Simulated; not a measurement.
**F₂H₄In₂S₂: single points with varied inputs**

Aim: run F₂H₄In₂S₂ under a spread of inputs, and see what each costs and gives.

Method: the settings change from run to run; program: unnamed code, Gaussian basis.

### 1 The relaxed structure

The geometry comes from an earlier relaxation with PBE0-D4 in a triple-zeta def2 set; it is a stationary point, not always the lowest conformer. In takes a core potential in def2 sets; no spin-orbit term is included.

SMILES `[F][In@H-]1[SH+][In@@H-]([F])[SH+]1`, 10 atoms, charge 0, spin multiplicity 1.

Atoms are counted from 1 here; the program's logs count them from 0.

Bond lengths: F1–In2 1.956 Å, In2–S3 2.569 Å, In2–S6 2.569 Å, In2–H7 1.696 Å, S3–In4 2.569 Å, S3–H8 1.348 Å, In4–F5 1.956 Å, In4–S6 2.569 Å, In4–H9 1.696 Å, S6–H10 1.348 Å. Angles: F1–In2–S3 98.4°, F1–In2–S6 98.4°, F1–In2–H7 126.6°, S3–In2–S6 92.8°, S3–In2–H7 117.0°, S6–In2–H7 117.0°, In2–S3–In4 87.0°, In2–S3–H8 90.2°, In4–S3–H8 90.2°, S3–In4–F5 98.4°, S3–In4–S6 92.8°, S3–In4–H9 117.0°, F5–In4–S6 98.4°, F5–In4–H9 126.6°, S6–In4–H9 117.0°, In2–S6–In4 87.0°, In2–S6–H10 90.2°, In4–S6–H10 90.2°.

### 2 wB97/ANO-RCC-VTZP

in.yaml

```yaml
crystal:
  periodic: [false, false, false]
  atoms:
    - {symbol: F, position_ang: [-1.270514, 1.448143, 1.907096]}
    - {symbol: In, position_ang: [0.335162, 0.340932, 1.754586]}
    - {symbol: S, position_ang: [-0.708898, -1.667367, 0.538513]}
    - {symbol: In, position_ang: [0.390128, -0.770152, -1.603760]}
    - {symbol: F, position_ang: [-1.199495, 0.012020, -2.433626]}
    - {symbol: S, position_ang: [1.270196, 1.335113, -0.422452]}
    - {symbol: H, position_ang: [1.448942, 0.001412, 2.987928]}
    - {symbol: H, position_ang: [-1.815795, -0.942999, 0.280764]}
    - {symbol: H, position_ang: [1.536530, -1.767052, -2.357990]}
    - {symbol: H, position_ang: [0.097044, 1.958950, -0.648059]}
basis:
  gaussian: {orbitals: ANO-RCC-VTZP}
hamiltonian: {xc: {name: wB97}}
output: {forces: true}
```

Launch:

```
$ dft run in.yaml --threads 4 --pin off --events-out ev --progress --plain --max-ram 11315MiB
```

The log of the run (excerpt; [...] marks lines left out):

```text
Functional definition: wB97
  name "wB97"
  cite "Chai & Head-Gordon, J. Chem. Phys. 128, 084106 (2008) doi:10.1063/1.2834918"
  cite "Becke, J. Chem. Phys. 107, 8554 (1997) doi:10.1063/1.475007"
[...]
  # The coefficients of nought are those of the uniform gas.
[...]
      + integral(e_c_pw_opposite_spin*poly(b97_u_opposite, 1, cos1, cos2, cos3, cos4))
2570 factors; their error is unknown
646 factors; integrals over basis functions are off by at most 8.9e-6 eV
[...]
mean field -347327.90263055 eV, -12764.0649943645 hartree, gradient 3.0e-5 eV, S^2 0.000000; 0 other end points of the search recorded, 0 dependent functions left out
[...]
reference -347327.90260466 eV, -12764.0649934131 hartree; 76, 76 occupied and 244, 244 virtual orbitals, 2570 factors
Total energy: -347327.90260466 eV, -12764.0649934131 hartree
Relativity: scalar
Atom 0 at    -1.270514     1.448143     1.907096 Å, force    -0.058334     0.043251     0.014988 eV/Å
Atom 1 at     0.335162     0.340932     1.754586 Å, force     0.147134    -0.110716    -0.042905 eV/Å
Atom 2 at    -0.708898    -1.667367     0.538513 Å, force    -0.031082     0.245064    -0.081668 eV/Å
Atom 3 at     0.390128    -0.770152    -1.603760 Å, force     0.144692    -0.061835     0.104774 eV/Å
Atom 4 at    -1.199495     0.012020    -2.433626 Å, force    -0.057456     0.025211    -0.039546 eV/Å
Atom 5 at     1.270196     1.335113    -0.422452 Å, force    -0.246074    -0.081146     0.022917 eV/Å
Atom 6 at     1.448942     0.001412     2.987928 Å, force    -0.080383     0.028151    -0.077865 eV/Å
Atom 7 at    -1.815795    -0.942999     0.280764 Å, force     0.111941    -0.108518     0.037683 eV/Å
Atom 8 at     1.536530    -1.767052    -2.357990 Å, force    -0.082447     0.068104     0.043365 eV/Å
Atom 9 at     0.097044     1.958950    -0.648059 Å, force     0.152010    -0.047566     0.018257 eV/Å
Dipole moment:     0.715787    -0.423250     0.151735 e Å
```

Run time: 67 s. Hardware: 4 threads of Arm Neoverse V1, shared host; peak memory 1.9 GiB.

Largest force 0.260 eV/Å, dipole 4.06 D.

### 3 LC-wPBE/def2-mTZVP

in.yaml: that of step 2 with these lines changed.

```diff
@@ -14,4 +14,3 @@
 basis:
-  gaussian: {orbitals: ANO-RCC-VTZP}
-hamiltonian: {xc: {name: wB97}}
-output: {forces: true}
+  gaussian: {orbitals: def2-mTZVP}
+hamiltonian: {xc: {name: LC-wPBE}}
```

Same command.

The log of the run (excerpt; [...] marks lines left out):

```text
Functional definition: LC-wPBE
  name "LC-wPBE"
  cite "Vydrov & Scuseria, J. Chem. Phys. 125, 234109 (2006) doi:10.1063/1.2409292"
  cite "Heyd & Scuseria, J. Chem. Phys. 120, 7274 (2004) doi:10.1063/1.1668634"
  cite "Ernzerhof & Perdew, J. Chem. Phys. 109, 3313 (1998) doi:10.1063/1.476928"
  cite "Perdew, Burke & Ernzerhof, Phys. Rev. Lett. 77, 3865 (1996) doi:10.1103/PhysRevLett.77.3865"
  parent pbe
[...]
1642 factors; their error is unknown
578 factors; integrals over basis functions are off by at most 1.1e-5 eV
[...]
mean field -37516.79542394 eV, -1378.7168020324 hartree, gradient 3.4e-5 eV, S^2 0.000000; 0 other end points of the search recorded, 0 dependent functions left out
reference -37516.79542395 eV, -1378.7168020328 hartree; 48, 48 occupied and 118, 118 virtual orbitals, 1642 factors
Total energy: -37516.79542395 eV, -1378.7168020328 hartree
```

It took 3.5 s on 4 threads of Arm Neoverse V1, shared host; peak memory 0.41 GiB.

### 4 HSE06/def2-mTZVPP

Options: D3(BJ) dispersion.

in.yaml: that of step 3 with these lines changed.

```diff
@@ -14,3 +14,3 @@
 basis:
-  gaussian: {orbitals: def2-mTZVP}
-hamiltonian: {xc: {name: LC-wPBE}}
+  gaussian: {orbitals: def2-mTZVPP}
+hamiltonian: {xc: {name: HSE06}, dispersion: d3bj}
```

Launched as before.

The log of the run (excerpt; [...] marks lines left out):

```text
Functional definition: HSE06
  name "HSE06"
  cite "Heyd, Scuseria & Ernzerhof, J. Chem. Phys. 118, 8207 (2003) doi:10.1063/1.1564060"
  cite "Krukau, Vydrov, Izmaylov & Scuseria, J. Chem. Phys. 125, 224106 (2006) doi:10.1063/1.2404663"
  cite "Heyd & Scuseria, J. Chem. Phys. 120, 7274 (2004) doi:10.1063/1.1668634"
  cite "Ernzerhof & Perdew, J. Chem. Phys. 109, 3313 (1998) doi:10.1063/1.476928"
  cite "Perdew, Burke & Ernzerhof, Phys. Rev. Lett. 77, 3865 (1996) doi:10.1103/PhysRevLett.77.3865"
  parent pbe
[...]
  # The whole range is PBE's own exchange, as in plane waves. The composition of these papers is wPBEh.
[...]
1936 factors; their error is unknown
129 factors; integrals over basis functions are off by at most 2.6e-7 eV
[...]
mean field -37511.08236226 eV, -1378.5068508882 hartree, gradient 3.2e-5 eV, S^2 0.000000; 0 other end points of the search recorded, 0 dependent functions left out
reference -37511.08244291 eV, -1378.5068538521 hartree; 48, 48 occupied and 146, 146 virtual orbitals, 1936 factors
Total energy: -37511.37830209 eV, -1378.5177264764 hartree
```

It took 4.8 s on 4 threads of Arm Neoverse V1, shared host; peak memory 0.69 GiB.

### 5 MP2/def2-mTZVP

Set apart from the defaults: charge -1, multiplicity 2, atoms shaken by 0.03 Å, high accuracy.

in.yaml

```yaml
crystal:
  periodic: [false, false, false]
  atoms:
    - {symbol: F, position_ang: [-1.244694, 1.417495, 1.952631]}
    - {symbol: In, position_ang: [0.340337, 0.355574, 1.744524]}
    - {symbol: S, position_ang: [-0.684894, -1.647995, 0.510924]}
    - {symbol: In, position_ang: [0.349144, -0.754678, -1.616512]}
    - {symbol: F, position_ang: [-1.171637, 0.032398, -2.451398]}
    - {symbol: S, position_ang: [1.310462, 1.279688, -0.452827]}
    - {symbol: H, position_ang: [1.411428, 0.037383, 2.957605]}
    - {symbol: H, position_ang: [-1.793012, -0.993567, 0.287451]}
    - {symbol: H, position_ang: [1.534030, -1.757698, -2.337674]}
    - {symbol: H, position_ang: [0.094942, 1.899790, -0.668568]}
basis:
  gaussian: {orbitals: def2-mTZVP}
total_charge: -1
magnetization: {spin_polarized: true, initial_magnetization: 1}
hamiltonian: {xc: {name: HF}}
correlation: {method: mp2}
accuracy: high
output: {forces: true}
```

Launched as before.

The log of the run (excerpt; [...] marks lines left out):

```text
Functional definition: HF
  name "HF"
  cite "Fock, Z. Phys. 61, 126 (1930) doi:10.1007/BF01340294"
  parent pbe
[...]
3486 factors; integrals over basis functions are off by at most 2.3e-8 eV
[...]
mean field -37412.08539103 eV, -1374.8687792982 hartree, gradient 3.0e-8 eV, S^2 0.753925; 13 other end points of the search recorded, 0 dependent functions left out
20 core orbitals not correlated: weight in the atoms' cores, before any rotation towards them, 1.000 or more for the frozen orbitals, at most 0.000 for the correlated occupied ones
reference -37412.08539103 eV, -1374.8687792982 hartree; 29, 28 occupied and 117, 118 virtual orbitals, 3486 factors
second order -25.10582675 eV of doubles, -0.00000000 eV of singles
[...]
Total energy: -37437.19121778 eV, -1375.7914014138 hartree
Atom 0 at    -1.244694     1.417495     1.952631 Å, force    -1.956253     1.317319     0.105507 eV/Å
Atom 1 at     0.340337     0.355574     1.744524 Å, force     1.387916    -1.100815    -0.779715 eV/Å
Atom 2 at    -0.684894    -1.647995     0.510924 Å, force     1.024310    -0.663751     0.498369 eV/Å
Atom 3 at     0.349144    -0.754678    -1.616512 Å, force     2.366091    -1.472422     0.546781 eV/Å
Atom 4 at    -1.171637     0.032398    -2.451398 Å, force    -2.295641     1.260038    -1.083005 eV/Å
Atom 5 at     1.310462     1.279688    -0.452827 Å, force    -0.742503     0.404067     0.195311 eV/Å
Atom 6 at     1.411428     0.037383     2.957605 Å, force     0.812982    -0.330243     0.684813 eV/Å
Atom 7 at    -1.793012    -0.993567     0.287451 Å, force    -1.349204     0.612079    -0.198890 eV/Å
Atom 8 at     1.534030    -1.757698    -2.337674 Å, force     0.231418    -0.164916     0.060661 eV/Å
Atom 9 at     0.094942     1.899790    -0.668568 Å, force     0.520883     0.138645    -0.029833 eV/Å
Dipole moment:     0.127040    -0.022436     0.220574 e Å
```

Run time: 2.3 min. Hardware: 4 threads of Arm Neoverse V1, shared host; peak memory 1.5 GiB.

Largest force 2.840 eV/Å, ⟨S²⟩ 0.754.

### 6 r2SCANh/def2-TZVPP

This run has D3(BJ) dispersion.

in.yaml

```yaml
crystal:
  periodic: [false, false, false]
  atoms:
    - {symbol: F, position_ang: [-1.270514, 1.448143, 1.907096]}
    - {symbol: In, position_ang: [0.335162, 0.340932, 1.754586]}
    - {symbol: S, position_ang: [-0.708898, -1.667367, 0.538513]}
    - {symbol: In, position_ang: [0.390128, -0.770152, -1.603760]}
    - {symbol: F, position_ang: [-1.199495, 0.012020, -2.433626]}
    - {symbol: S, position_ang: [1.270196, 1.335113, -0.422452]}
    - {symbol: H, position_ang: [1.448942, 0.001412, 2.987928]}
    - {symbol: H, position_ang: [-1.815795, -0.942999, 0.280764]}
    - {symbol: H, position_ang: [1.536530, -1.767052, -2.357990]}
    - {symbol: H, position_ang: [0.097044, 1.958950, -0.648059]}
basis:
  gaussian: {orbitals: def2-TZVPP}
hamiltonian: {xc: {name: r2SCANh}, dispersion: d3bj}
output: {forces: true}
```

Launched as before.

The log of the run (excerpt; [...] marks lines left out):

```text
Warning: the engine holds no damping parameters fitted to this dispersion correction and functional, so the run takes those fitted to r2scanh beside the three-body term, which d3bj leaves out (hamiltonian.dispersion, under Limitations)
Functional definition: r2SCANh
  name "r2SCANh"
  cite "Bursch, Neugebauer, Ehlert & Grimme, J. Chem. Phys. 156, 134105 (2022) doi:10.1063/5.0086040"
  cite "Furness, Kaplan, Ning, Perdew & Sun, J. Phys. Chem. Lett. 11, 8208 (2020) doi:10.1021/acs.jpclett.0c02405"
  cite "Furness, Kaplan, Ning, Perdew & Sun, J. Phys. Chem. Lett. 11, 9248 (2020) doi:10.1021/acs.jpclett.0c03077"
  parent r2scan
[...]
1892 factors; their error is unknown
[...]
mean field -37524.36650492 eV, -1378.9950341267 hartree, gradient 1.5e-5 eV, S^2 0.000000; 0 other end points of the search recorded, 0 dependent functions left out
[...]
reference -37524.36652561 eV, -1378.9950348869 hartree; 48, 48 occupied and 254, 254 virtual orbitals, 1892 factors
Total energy: -37524.47448745 eV, -1378.9990024115 hartree
Atom 0 at    -1.270514     1.448143     1.907096 Å, force     0.054683    -0.040734    -0.014659 eV/Å
Atom 1 at     0.335162     0.340932     1.754586 Å, force     0.000347     0.016628     0.052656 eV/Å
Atom 2 at    -0.708898    -1.667367     0.538513 Å, force    -0.066881     0.010227    -0.004555 eV/Å
Atom 3 at     0.390128    -0.770152    -1.603760 Å, force     0.002034    -0.018030    -0.052145 eV/Å
Atom 4 at    -1.199495     0.012020    -2.433626 Å, force     0.053815    -0.023426     0.037648 eV/Å
Atom 5 at     1.270196     1.335113    -0.422452 Å, force    -0.039031     0.052432    -0.017893 eV/Å
Atom 6 at     1.448942     0.001412     2.987928 Å, force    -0.051205     0.016369    -0.054561 eV/Å
Atom 7 at    -1.815795    -0.942999     0.280764 Å, force     0.054607    -0.021542     0.007972 eV/Å
Atom 8 at     1.536530    -1.767052    -2.357990 Å, force    -0.052704     0.045048     0.032550 eV/Å
Atom 9 at     0.097044     1.958950    -0.648059 Å, force     0.044335    -0.036971     0.012988 eV/Å
Dipole moment:     0.657901    -0.389023     0.139464 e Å
```

It took 19 s on 4 threads of Arm Neoverse V1, shared host; peak memory 1.3 GiB.

Largest force 0.077 eV/Å, dipole 3.73 D.

(Continued in part 2 of 2.)
